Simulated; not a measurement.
**ThPb (I4_1/amd): a single-point run**

The task is a single-point run on ThPb (I4_1/amd). The structure is shown as the input types it.

Program: an electronic-structure code. Level of theory: DFT PBE, scalar-relativistic, plane waves, PAW. These are calculated values, not measurements.

### Step 1. The structure to begin with

It takes space group I4_1/amd (No. 141, tetragonal). Conventional cell: a = 4.712 Å, b = 4.712 Å, c = 11.128 Å, α = 90.00°, β = 90.00°, γ = 90.00°. Th (site symmetry -4m2) has 8 Pb at 3.33 to 3.65 Å and 4 Th at 3.65 Å as nearest neighbours. Around Pb (site symmetry -4m2) lie 8 Th at 3.33 to 3.65 Å and 4 Pb at 3.65 Å.

Coordinates:

```cif
data_structure
_symmetry_space_group_name_H-M 'I4_1/amd:1'
_symmetry_Int_Tables_number 141
_cell_length_a 4.7123
_cell_length_b 4.7123
_cell_length_c 11.1280
_cell_angle_alpha 90.000
_cell_angle_beta 90.000
_cell_angle_gamma 90.000
_cell_volume 247.11
loop_
_atom_site_label
_atom_site_type_symbol
_atom_site_symmetry_multiplicity
_atom_site_Wyckoff_symbol
_atom_site_fract_x
_atom_site_fract_y
_atom_site_fract_z
_atom_site_occupancy
Th1 Th 4 a 0.00000 0.00000 0.00000 1
Pb1 Pb 4 b 0.50000 0.50000 0.00000 1
```

### Step 2. The run

File input.yaml:

```yaml
crystal:
  lattice:
    - [-2.356159944, 2.356159944, 5.5640167515]
    - [2.356159944, -2.356159944, 5.5640167515]
    - [2.356159944, 2.356159944, -5.5640167515]
  atoms:
    - { symbol: Th, position: [0.0, 0.0, 0.0] }
    - { symbol: Th, position: [0.75, 0.25, 0.5] }
    - { symbol: Pb, position: [0.5, 0.5, 0.0] }
    - { symbol: Pb, position: [0.25, 0.75, 0.5] }
basis:
  ecutwfc: 420
  ecutrho_ratio: 4
kpoints:
  mp_grid: { grid: [0, 10, 10] }
hamiltonian:
  xc: pbe
scf:
  occupations: { method: gaussian, width: 0.05 }
  max_iter: 60
output:
  forces: true
  stress: true
```

Command:

```
> dft run input.yaml --threads 2 --pin off --max-ram 2662MiB --backend cpu --events-out ev --progress --plain --runs-dir out
```

**Question.** How will this run end, and is anything wrong with its input?

The program refused the input before any cycle. It says: «invalid value for `kpoints.mp_grid.grid`: each dimension must be in 1..=255»

The suspect setting: kpoints.mp_grid.grid is [0, 10, 10]. The mesh can't be built from what was typed.

The cure: set kpoints.mp_grid.grid to [10, 10, 10].

Run time: the run behind this (4 atoms in its input) lasted 0.07 s of wall time on 2 threads (processor not recorded). The program was a development build.
